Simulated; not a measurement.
# Nb2O5: one candidate structure, part 2 of 3

Aim: relax Nb2O5 from this start, structure listed in a database for this formula (C2/m, No. 12), and see where it ends.

DFT PBE, scalar-relativistic, plane waves, PAW. The steps go on from the part before.

## (4) The relaxation

Input file input.yaml:

```yaml
crystal:
  lattice:
    - [6.4962143716, -1.9208996189, 0.0]
    - [6.4962143716, 1.9208996189, 0.0]
    - [-0.0466658282, 0.0, 4.024857727]
  atoms:
    - { symbol: Nb, position: [0.8540068879, 0.8540068879, 0.9335910592] }
    - { symbol: Nb, position: [0.1459931121, 0.1459931121, 0.0664089408] }
    - { symbol: O, position: [0.8521069131, 0.8521069131, 0.4917888857] }
    - { symbol: O, position: [0.1478930869, 0.1478930869, 0.5082111143] }
    - { symbol: O, position: [0.0, 0.0, 0.0] }
    - { symbol: O, position: [0.6845714326, 0.6845714326, 0.0037201597] }
    - { symbol: O, position: [0.3154285674, 0.3154285674, 0.9962798403] }
basis:
  ecutwfc: 420
kpoints:
  mp_grid: { grid: [8, 8, 8] }
hamiltonian:
  xc: pbe
scf:
  occupations: { method: gaussian, width: 0.02 }
output:
  forces: true
  stress: true
  eigenvalues: true
  write_density: true
  write_potential: true
  elf: true
  volumetric_format: npy
relax:
  adjacent_minimum: "off"
  f_tol: 0.01
  max_steps: 80
  cell: { stress_tol: 0.05 }
```

Run with:

```sh
> dft run input.yaml --threads 1 --pin off --max-ram 2560MiB --backend cpu --events-out ev --progress --plain --runs-dir out
```

Log:

```text
Warning: RAYON_NUM_THREADS=1 ignored (pool sized by the plan → 1); use --threads N
Engine: dft, x86_64-unknown-linux-gnu
Pseudopotentials: kind: paw
Pseudopotential: Nb, paw, valence charge 13, recommended cutoff 420 eV (normal), Nb.paw
Pseudopotential: O, paw, valence charge 6, recommended cutoff 420 eV (normal), O.paw
Functional definition: PBE
  parameter kappa = 0.804
  parameter beta = 0.06672455060314922
  exchange = pbe_x(kappa = kappa, mu = beta*pi^2/3)
  correlation = pbe_c(beta = beta)
Crystal: 7 atoms, lattice volume = 100.449 Å³
Basis set: ecut = 420 eV, 1977 PW (Γ), exchange–correlation on 96×96×54 points (8 copies of the dense FFT grid, shifted against one another)
Bands: 35, of which v1, the nominal top of the filled ones, is band 28 counted from 1 (27 counted from 0)
Symmetry: 4 space group operations
Space group: C2/m (ITA 12), of the structure as read, at distance tolerance 4.6e-5 Å
k-points: 150 of 512
Non-local potential: Nb, projectors of the file, l = 0: 3, l = 1: 2, l = 2: 2, l = 3: 1
Non-local potential: O, projectors of the file, l = 0: 2, l = 1: 2, l = 2: 1
PAW form: soft (Blöchl's): semilocal exchange-correlation on the pseudo side does not see the compensation charge
PAW one-centre angular grid: Nb, 590 points (default); XC on 64 Gauss nodes
PAW one-centre angular grid: O, 110 points (default); XC on 64 Gauss nodes
Initial density: superposition of atomic densities (neutral atoms: chi_scale 0, normalization atom), corrected by the library's trained network
Initial wavefunctions: pseudopotential atomic-orbital guess
Functional: x = pbe(κ = 0.804, μ = 0.2195149727645171), c = pbe(β = 0.06672455060314922)
SCF iter   1: F=—  HF=-11948.036941 eV  |F-HF|=—  |Δ(HF+E_count)|=         —  Δρ=4.08e-3  dr2=1.27e-2  ethr=1.77e-3  ⟨swp⟩=6.2  Hψ=21136  notcnv=0
preconditioner: auto → Resta (q_TF=auto, 2.475 Å⁻¹)  ε∞=5.9  [insulator: Δε(μ)=2.313 eV  Ē_g=10.585 eV  σ=0.020 eV  W_gap=1.00  n_scr=28 (ndim 8)  ℏωp=23.4 eV  f_vac=0.166  D(μ)=0.00/eV (n_scr^D=0)  ε∞_Penn≈5.9]
SCF iter   2: F=—  HF=-11948.037195 eV  |F-HF|=—  |Δ(HF+E_count)|=   2.54e-4  Δρ=2.07e-3  dr2=2.59e-3  ethr=2.27e-5  ⟨swp⟩=2.2  Hψ=10042  notcnv=0  defer=191
SCF iter   3: F=—  HF=-11948.037403 eV  |F-HF|=—  |Δ(HF+E_count)|=   2.08e-4  Δρ=1.01e-3  dr2=5.50e-4  ethr=4.62e-6  ⟨swp⟩=2.0  Hψ=7777  notcnv=0  defer=191
SCF iter   4: F=—  HF=-11948.037756 eV  |F-HF|=—  |Δ(HF+E_count)|=   3.53e-4  Δρ=4.20e-4  dr2=1.39e-4  ethr=9.82e-7  ⟨swp⟩=2.8  Hψ=8809  notcnv=0  defer=191
SCF iter   5: F=—  HF=-11948.037817 eV  |F-HF|=—  |Δ(HF+E_count)|=   6.11e-5  Δρ=1.28e-4  dr2=1.51e-5  ethr=2.48e-7  ⟨swp⟩=2.0  Hψ=7592  notcnv=0  defer=191
SCF iter   6: F=—  HF=-11948.037375 eV  |F-HF|=—  |Δ(HF+E_count)|=   4.42e-4  Δρ=3.71e-5  dr2=1.59e-6  ethr=2.70e-8  ⟨swp⟩=2.1  Hψ=8768  notcnv=0  defer=191
SCF iter   7: F=—  HF=-11948.037377 eV  |F-HF|=—  |Δ(HF+E_count)|=   2.08e-6  Δρ=2.59e-5  dr2=5.75e-7  ethr=2.84e-9  ⟨swp⟩=2.0  Hψ=8045  notcnv=0  defer=191
SCF iter   8: F=-11948.037378 eV  HF=-11948.037378 eV  |F-HF|=3.30e-8  |Δ(HF+E_count)|=   5.26e-8  Δρ=7.83e-6  dr2=5.91e-8  ethr=1.79e-10  ⟨swp⟩=11.4  Hψ=36877  notcnv=0
SCF 1 converged in 8 iterations: F = -11948.037378 eV  dr2 = 5.91e-8
relax step   1: F+E_penalty+E_count = -11948.03737756 eV  Δ(F+E_penalty+E_count) = +0.000e0 eV  max|allowed force component| = 3.130e-2 eV/Å  Δτ_max = 0.0000 Å  P = +0.021 GPa  Ω = 100.449 Å³  (8 SCF iters, dr2 threshold 1.00e-7 eV, accepted)
Crystal: 7 atoms, lattice volume = 100.400 Å³
Initial density: handed on by an earlier stage of this run
Initial wavefunctions: those handed on with the density
iter 1 solved again at ethr=3.39e-7 eV; its pass at ethr=3.10e-3 eV (dr2=1.90e-4 eV) is discarded
SCF iter   1: F=—  HF=-11948.038214 eV  |F-HF|=—  |Δ(HF+E_count)|=         —  Δρ=6.09e-4  dr2=1.85e-4  ethr=3.39e-7  ⟨swp⟩=2.1  Hψ=26163  notcnv=0
preconditioner: auto → Resta (q_TF=auto, 2.475 Å⁻¹)  ε∞=5.9  [insulator: Δε(μ)=2.344 eV  Ē_g=10.602 eV  σ=0.020 eV  W_gap=1.00  n_scr=28 (ndim 8)  ℏωp=23.4 eV  f_vac=0.166  D(μ)=0.00/eV (n_scr^D=0)  ε∞_Penn≈5.9]
SCF iter   2: F=—  HF=-11948.038195 eV  |F-HF|=—  |Δ(HF+E_count)|=   1.90e-5  Δρ=3.13e-4  dr2=4.63e-5  ethr=3.31e-7  ⟨swp⟩=2.0  Hψ=7805  notcnv=0
SCF iter   3: F=—  HF=-11948.037753 eV  |F-HF|=—  |Δ(HF+E_count)|=   4.42e-4  Δρ=1.65e-4  dr2=1.48e-5  ethr=8.26e-8  ⟨swp⟩=2.0  Hψ=7805  notcnv=0
SCF iter   4: F=—  HF=-11948.037752 eV  |F-HF|=—  |Δ(HF+E_count)|=   7.33e-7  Δρ=1.90e-5  dr2=3.45e-7  ethr=2.64e-8  ⟨swp⟩=2.7  Hψ=9063  notcnv=0
SCF iter   5: F=—  HF=-11948.037752 eV  |F-HF|=—  |Δ(HF+E_count)|=   1.11e-7  Δρ=1.04e-5  dr2=1.10e-7  ethr=1.09e-10  ⟨swp⟩=9.2  Hψ=33827  notcnv=0
SCF iter   6: F=-11948.037752 eV  HF=-11948.037752 eV  |F-HF|=6.21e-9  |Δ(HF+E_count)|=  8.73e-11  Δρ=4.91e-6  dr2=2.36e-8  ethr=1.09e-10  ⟨swp⟩=8.3  Hψ=31843  notcnv=0
SCF 2 converged in 6 iterations: F = -11948.037752 eV  dr2 = 2.36e-8
relax step   2: F+E_penalty+E_count = -11948.03775243 eV  Δ(F+E_penalty+E_count) = -3.749e-4 eV  max|allowed force component| = 1.668e-2 eV/Å  Δτ_max = 0.0046 Å  P = +0.021 GPa  Ω = 100.400 Å³  energy of the carried Pulay correction = +1.778e-4 eV  (6 SCF iters, dr2 threshold 6.12e-8 eV, accepted)
Crystal: 7 atoms, lattice volume = 100.413 Å³
iter 1 solved again at ethr=2.87e-8 eV; its pass at ethr=3.10e-3 eV (dr2=1.61e-5 eV) is discarded
SCF iter   1: F=—  HF=-11948.038198 eV  |F-HF|=—  |Δ(HF+E_count)|=         —  Δρ=1.68e-4  dr2=2.28e-5  ethr=2.87e-8  ⟨swp⟩=2.4  Hψ=26519  notcnv=0
preconditioner: auto → Resta (q_TF=auto, 2.475 Å⁻¹)  ε∞=5.9  [insulator: Δε(μ)=2.339 eV  Ē_g=10.600 eV  σ=0.020 eV  W_gap=1.00  n_scr=28 (ndim 8)  ℏωp=23.4 eV  f_vac=0.167  D(μ)=0.00/eV (n_scr^D=0)  ε∞_Penn≈5.9]
SCF iter   2: F=—  HF=-11948.037758 eV  |F-HF|=—  |Δ(HF+E_count)|=   4.39e-4  Δρ=8.40e-5  dr2=5.65e-6  ethr=2.87e-8  ⟨swp⟩=2.0  Hψ=9000  notcnv=0
SCF iter   3: F=—  HF=-11948.037757 eV  |F-HF|=—  |Δ(HF+E_count)|=   1.00e-6  Δρ=4.89e-5  dr2=2.11e-6  ethr=1.01e-8  ⟨swp⟩=2.0  Hψ=7830  notcnv=0
SCF iter   4: F=—  HF=-11948.037757 eV  |F-HF|=—  |Δ(HF+E_count)|=   3.84e-7  Δρ=1.03e-5  dr2=8.92e-8  ethr=3.76e-9  ⟨swp⟩=2.0  Hψ=7805  notcnv=0
SCF iter   5: F=—  HF=-11948.037757 eV  |F-HF|=—  |Δ(HF+E_count)|=   4.25e-9  Δρ=5.27e-6  dr2=2.73e-8  ethr=3.88e-11  ⟨swp⟩=8.0  Hψ=31950  notcnv=0
SCF iter   6: F=-11948.037757 eV  HF=-11948.037757 eV  |F-HF|=9.60e-10  |Δ(HF+E_count)|=   2.33e-9  Δρ=1.74e-6  dr2=2.89e-9  ethr=3.88e-11  ⟨swp⟩=8.0  Hψ=29659  notcnv=0
SCF 3 converged in 6 iterations: F = -11948.037757 eV  dr2 = 2.89e-9
relax step   3: F+E_penalty+E_count = -11948.03775689 eV  Δ(F+E_penalty+E_count) = -4.468e-6 eV  max|allowed force component| = 8.749e-3 eV/Å  Δτ_max = 0.0011 Å  P = -0.008 GPa  Ω = 100.413 Å³  energy of the carried Pulay correction = +1.310e-4 eV  (6 SCF iters, dr2 threshold 2.17e-8 eV, accepted)
Crystal: 7 atoms, lattice volume = 100.411 Å³
iter 1 solved again at ethr=4.73e-9 eV; its pass at ethr=3.10e-3 eV (dr2=2.65e-6 eV) is discarded
SCF iter   1: F=—  HF=-11948.038202 eV  |F-HF|=—  |Δ(HF+E_count)|=         —  Δρ=8.02e-5  dr2=3.07e-6  ethr=4.73e-9  ⟨swp⟩=2.2  Hψ=25504  notcnv=0
preconditioner: auto → Resta (q_TF=auto, 2.475 Å⁻¹)  ε∞=5.9  [insulator: Δε(μ)=2.339 eV  Ē_g=10.600 eV  σ=0.020 eV  W_gap=1.00  n_scr=28 (ndim 8)  ℏωp=23.4 eV  f_vac=0.166  D(μ)=0.00/eV (n_scr^D=0)  ε∞_Penn≈5.9]
SCF iter   2: F=—  HF=-11948.037768 eV  |F-HF|=—  |Δ(HF+E_count)|=   4.34e-4  Δρ=3.76e-5  dr2=9.22e-7  ethr=4.73e-9  ⟨swp⟩=2.1  Hψ=9464  notcnv=0
SCF iter   3: F=—  HF=-11948.037768 eV  |F-HF|=—  |Δ(HF+E_count)|=   8.67e-8  Δρ=2.14e-5  dr2=2.67e-7  ethr=1.65e-9  ⟨swp⟩=2.0  Hψ=6911  notcnv=0
SCF iter   4: F=—  HF=-11948.037768 eV  |F-HF|=—  |Δ(HF+E_count)|=   1.94e-8  Δρ=4.64e-6  dr2=2.14e-8  ethr=4.77e-10  ⟨swp⟩=2.0  Hψ=7770  notcnv=0
SCF iter   5: F=—  HF=-11948.037768 eV  |F-HF|=—  |Δ(HF+E_count)|=   3.57e-9  Δρ=3.06e-6  dr2=1.12e-8  ethr=1.27e-11  ⟨swp⟩=8.0  Hψ=30248  notcnv=0
SCF iter   6: F=-11948.037768 eV  HF=-11948.037768 eV  |F-HF|=1.07e-10  |Δ(HF+E_count)|=  6.91e-10  Δρ=1.08e-6  dr2=1.35e-9  ethr=1.27e-11  ⟨swp⟩=7.8  Hψ=28490  notcnv=0
SCF 4 converged in 6 iterations: F = -11948.037768 eV  dr2 = 1.35e-9
relax step   4: F+E_penalty+E_count = -11948.03776800 eV  Δ(F+E_penalty+E_count) = -1.111e-5 eV  max|allowed force component| = 1.559e-3 eV/Å  Δτ_max = 0.0004 Å  P = +0.006 GPa  Ω = 100.411 Å³  energy of the carried Pulay correction = +1.363e-4 eV  (6 SCF iters, dr2 threshold 7.10e-9 eV, accepted)
Initial wavefunctions: pseudopotential atomic-orbital guess (no wavefunctions were taken with the density)
iter 1 solved again at ethr=4.69e-8 eV; its pass at ethr=3.10e-3 eV (dr2=2.63e-5 eV) is discarded
SCF iter   1: F=—  HF=-11948.038112 eV  |F-HF|=—  |Δ(HF+E_count)|=         —  Δρ=1.75e-5  dr2=5.86e-8  ethr=4.69e-8  ⟨swp⟩=4.1  Hψ=37954  notcnv=0
SCF iter   2: F=—  HF=-11948.037681 eV  |F-HF|=—  |Δ(HF+E_count)|=   4.31e-4  Δρ=1.12e-5  dr2=5.98e-8  ethr=1.05e-10  ⟨swp⟩=3.0  Hψ=12929  notcnv=0
SCF iter   3: F=—  HF=-11948.037681 eV  |F-HF|=—  |Δ(HF+E_count)|=   2.88e-7  Δρ=6.29e-6  dr2=6.30e-9  ethr=1.05e-10  ⟨swp⟩=2.0  Hψ=6759  notcnv=0
SCF iter   4: F=—  HF=-11948.037682 eV  |F-HF|=—  |Δ(HF+E_count)|=   2.68e-7  Δρ=2.87e-6  dr2=1.88e-9  ethr=1.13e-11  ⟨swp⟩=2.2  Hψ=7629  notcnv=0
SCF iter   5: F=—  HF=-11948.037682 eV  |F-HF|=—  |Δ(HF+E_count)|=   4.89e-8  Δρ=4.69e-7  dr2=1.56e-10  ethr=3.35e-12  ⟨swp⟩=2.2  Hψ=8205  notcnv=0
SCF iter   6: F=-11948.037682 eV  HF=-11948.037682 eV  |F-HF|=2.73e-11  |Δ(HF+E_count)|=  1.27e-11  Δρ=2.53e-7  dr2=4.54e-11  ethr=1.00e-12  ⟨swp⟩=6.1  Hψ=23837  notcnv=0
SCF 5 converged in 6 iterations: F = -11948.037682 eV  dr2 = 4.54e-11
relax step   5: F+E_penalty+E_count = -11948.03768170 eV  Δ(F+E_penalty+E_count) = +8.631e-5 eV  max|allowed force component| = 1.569e-3 eV/Å  Δτ_max = 0.0000 Å  P = +0.004 GPa  Ω = 100.411 Å³  stress off target by 2.43e-2 GPa  SCF on the basis re-selected at this cell (its energy is not comparable with the rows above)  (6 SCF iters)
basis re-selected at this cell: Δ(F+E_penalty+E_count) = +8.631e-5 eV, ΔP = -0.002 GPa vs the last step (what re-selecting the basis moved, of the pressure what is left beyond the Pulay correction that the steps carried, after the strain that the cell walked since its last selection, with what the two solves' SCF thresholds leave and, on support functions, any second-order correction that the steps lacked; it is no measure of the basis error at this ecutwfc). This SCF's stress stands 2.43e-2 GPa from its target on what of the cell is left free (relax.cell.stress_tol is 5.00e-2 GPa) and its largest allowed force component is 1.57e-3 eV/Å (relax.f_tol is 1.00e-2 eV/Å): within both
SCF converged after 6 iterations
Free energy (F): -11948.037682 eV
Harris-Foulkes:  -11948.037682 eV  (|F-HF|=2.73e-11)
Internal energy: -11948.037682 eV  (E = F + TS)
E sigma→0 (E₀):  -11948.037682 eV
Fermi energy:    7.190463 eV
--- Per-component energies (eV) ---
  E_band       = -496.627389
  E_kinetic    = 1659.350319
  E_local      = -4759.710376  (includes V_loc(G=0)·N_el)
  E_nonlocal   = 469.385916
  E_hartree    = 1708.815524
  E_xc         = -718.279132
  E_vxc        = -893.854637  (∫ρ·V_xc dr)
  E_paw        = -6933.740919  (= ΣΔE_a)
  E_vpaw       = -389.441925  (= ΣTr[D̂ρ^β])
  E_aug_tail   = 0.012223  (compensation charges beyond the density's cutoff)
  E_ewald      = -3373.871237
  E_smearing   = -0.000000  (= −TS)
  E_closure    = 0.000000  (closes the sum)
  Σ components = -11948.037682   (vs F -11948.037682, Δ=0.00e0)
--- Forces (eV/Å), atoms counted from 1 ---
  atom   1  Nb     0.00156914    -0.00000000    -0.00074428
  atom   2  Nb    -0.00156914     0.00000000     0.00074428
  atom   3  O     -0.00037418     0.00000000     0.00087305
  atom   4  O      0.00037418    -0.00000000    -0.00087305
  atom   5  O     -0.00000000    -0.00000000     0.00000000
  atom   6  O     -0.00134538     0.00000000     0.00102878
  atom   7  O      0.00134538    -0.00000000    -0.00102878
  max |Σ_I F_I| component: 2.17e-19 eV/Å
--- Stress (GPa, compression-positive) ---
       -0.019062       0.000000       0.001408
        0.000000       0.006101       0.000000
        0.001408       0.000000       0.024209
  P = ⅓ Tr σ = 0.0037 GPa (0.037 kbar)
--- Band table (eV; the first three rows and the last of 150) ---
  k-point 0: bands = ["-48.7077", "-48.6867", "-25.0690", "-24.9105", "-24.8987", "-24.8262", "-24.7602", "-24.7592", "-11.6433", "-11.0623", "-10.4061", "-10.3224", "-10.2762", "1.5675", "1.6283", "1.7053", "3.2711", "3.2872", "3.7741", "4.0298", "4.1102", "4.3351", "4.5829", "4.6115", "4.8117", "4.9726", "5.1217", "5.2706", "8.5849", "8.9710", "9.2348", "10.4462", "10.6292", "11.2538", "11.5173"]
  k-point 1: bands = ["-48.7074", "-48.6865", "-25.0683", "-24.9274", "-24.9147", "-24.8256", "-24.7597", "-24.7591", "-11.6280", "-11.0575", "-10.3923", "-10.2162", "-10.1438", "1.5552", "1.6193", "1.6846", "2.8698", "3.2832", "3.4324", "3.9299", "4.0633", "4.2500", "4.4089", "4.6694", "4.7292", "4.7687", "4.9547", "5.1951", "8.8029", "9.2338", "9.5063", "10.5604", "10.6996", "11.2631", "11.7565"]
  k-point 2: bands = ["-48.7068", "-48.6859", "-25.0668", "-24.9678", "-24.9530", "-24.8241", "-24.7584", "-24.7583", "-11.5977", "-11.0480", "-10.3833", "-9.9086", "-9.8055", "1.4679", "1.5962", "1.6286", "2.3197", "2.5562", "3.0139", "3.2542", "3.7040", "4.0326", "4.2668", "4.3820", "4.5736", "4.8259", "4.8428", "5.4596", "9.2306", "9.8409", "10.1245", "10.9101", "10.9298", "11.3010", "12.2560"]
  k-point 149: bands = ["-48.7039", "-48.6871", "-25.0302", "-25.0220", "-24.9386", "-24.8667", "-24.8260", "-24.7524", "-11.4328", "-11.0706", "-10.4678", "-9.3853", "-9.2842", "0.7086", "1.0841", "1.2179", "1.4218", "2.2632", "2.5967", "3.1074", "3.5458", "3.6453", "3.7841", "4.4519", "4.5644", "4.6485", "5.0321", "5.9069", "9.3973", "10.6241", "10.7978", "11.2034", "11.3183", "11.7089", "11.7423"]
--- Relaxed structure (4 steps of the walk, 4 accepted, 1 SCFs on fresh bases) ---
  F+E_penalty+E_count = -11948.03768170 eV   max|allowed force component| = 1.569e-3 eV/Å   (the final SCF, on the basis selected at the relaxed cell)
  cell:  # Å, volume = 100.4114 Å³
    - [6.488536662555223, -1.9221425053857348, 0.0011816384840314614]
    - [6.488536662555223, 1.9221425053857348, 0.0011816384840314614]
    - [-0.045878567629199576, -7.906907252458053e-34, 4.025499581202979]
  atoms:
    - { symbol: Nb, position: [0.8538644021106061, 0.8538644021106061, 0.9328170136557196] }
    - { symbol: Nb, position: [0.14613559788939393, 0.14613559788939393, 0.06718298634428027] }
    - { symbol: O, position: [0.8523212699552756, 0.8523212699552756, 0.4909624927770238] }
    - { symbol: O, position: [0.1476787300447242, 0.1476787300447242, 0.5090375072229761] }
    - { symbol: O, position: [6.03405556991306e-22, 6.03405556991306e-22, 2.044375383468442e-21] }
    - { symbol: O, position: [0.6846569365704108, 0.6846569365704108, 0.0037233125348313367] }
    - { symbol: O, position: [0.31534306342958895, 0.31534306342958895, 0.9962766874651688] }
```

Wall time 2.7 min (1 thread of Intel Xeon Platinum 8375C at 2.90GHz (Ice Lake), shared host); peak memory 0.68 GiB.

The steps of the relaxation:

| step | E - E(step 1) (eV/cell) | largest force component (eV/Å) | pressure (GPa) | volume (Å³) |
| --- | --- | --- | --- | --- |
| 1 | 0.0000 | 0.0313 | 0.02 | 100.45 |
| 2 | -0.0004 | 0.0167 | 0.02 | 100.40 |
| 3 | -0.0004 | 0.0087 | -0.01 | 100.41 |
| 4 | -0.0004 | 0.0016 | 0.01 | 100.41 |
| 5 | -0.0003 | 0.0016 | 0.00 | 100.41 |

Step 1 is the start. Step 5 repeats the geometry before it on a plane-wave basis chosen anew for that cell, so its energy need not be comparable with the rows above.

Lengths and angles in the start's conventional setting:

|  | before | after | change |
| --- | --- | --- | --- |
| a (Å) | 12.992 | 12.977 | -0.1 % |
| b (Å) | 3.842 | 3.844 | +0.1 % |
| c (Å) | 4.025 | 4.026 | 0.0 % |
| β (°) | 90.66 | 90.64 | 0.0 % |
| volume (Å³/atom) | 14.35 | 14.34 | 0.0 % |
| shortest distance (Å) | 1.778 | 1.779 | 0.0 % |
| space group (0.01 Å) | C2/m | C2/m | same |

Forces and stress were held to the start's 4 operations: a distortion of lower symmetry was not tested.

The maps below are laid out on this run's own conventional cell (a, b, c = 12.977, 3.844, 4.026 Å).

Density in a lattice plane of the grid's cell (edges 12.98 and 4.03 Å, at 0.000 of the third edge), which holds Nb and O.

Values in e/Å³, 6 rows by 12 columns:
```
1.47 0.26 0.72 0.27 1.29 0.05 0.01 0.04 1.11 0.30 4.43 0.96
0.07 0.25 1.50 0.06 0.07 0.01 0.00 0.01 0.06 0.08 1.52 0.34
0.01 0.64 6.36 0.07 0.01 0.01 0.00 0.01 0.01 0.07 6.36 0.64
0.07 0.34 1.52 0.08 0.06 0.01 0.00 0.01 0.07 0.06 1.50 0.25
1.47 0.96 4.43 0.30 1.11 0.04 0.01 0.05 1.29 0.27 0.72 0.26
7.70 1.43 5.13 0.80 6.52 0.09 0.01 0.09 6.52 0.80 5.13 1.43
```
Columns run along the first of these edges and rows up along the second, over one cell in 12 and 6 even steps from the bottom left corner. Atoms in the plane (fractional): Nb at (0.85, 0.93), Nb at (0.15, 0.07), O at (0.85, 0.49), O at (0.15, 0.51), O at (0.00, 0.00), O at (0.68, 0.00), O at (0.32, 1.00).

ELF in the same plane.

Ten even steps from ' ' (0.00) to '@' (0.83):
```
@@%%..--==  ==@@@@##..      ..##@@@@--++%%%%--##
..  ==@@@@**  ....              ....  ==****==  
  ..%%##**@@::                      ::@@**##%%..
..  ==****==  ....              ....  **@@@@==  
@@##--%%%%++--@@@@##..      ..##@@@@==  ==--..%%
::@@==####**####++@@--      --@@++####**####==@@
```
Columns run along the first of these edges and rows up along the second, over one cell in 24 and 6 even steps from the bottom left corner. Atoms in the plane (fractional): Nb at (0.85, 0.93), Nb at (0.15, 0.07), O at (0.85, 0.49), O at (0.15, 0.51), O at (0.00, 0.00), O at (0.68, 0.00), O at (0.32, 1.00).

Both are smooth fields of the valence electrons: close to the nuclei they are not physical.

Outside the cores ELF peaks at 0.87 in the shell around O, 0.6 Å from O; 0.84 beside O, off the lines to its neighbours, 0.6 Å from O.

[end of part 2 of 3]
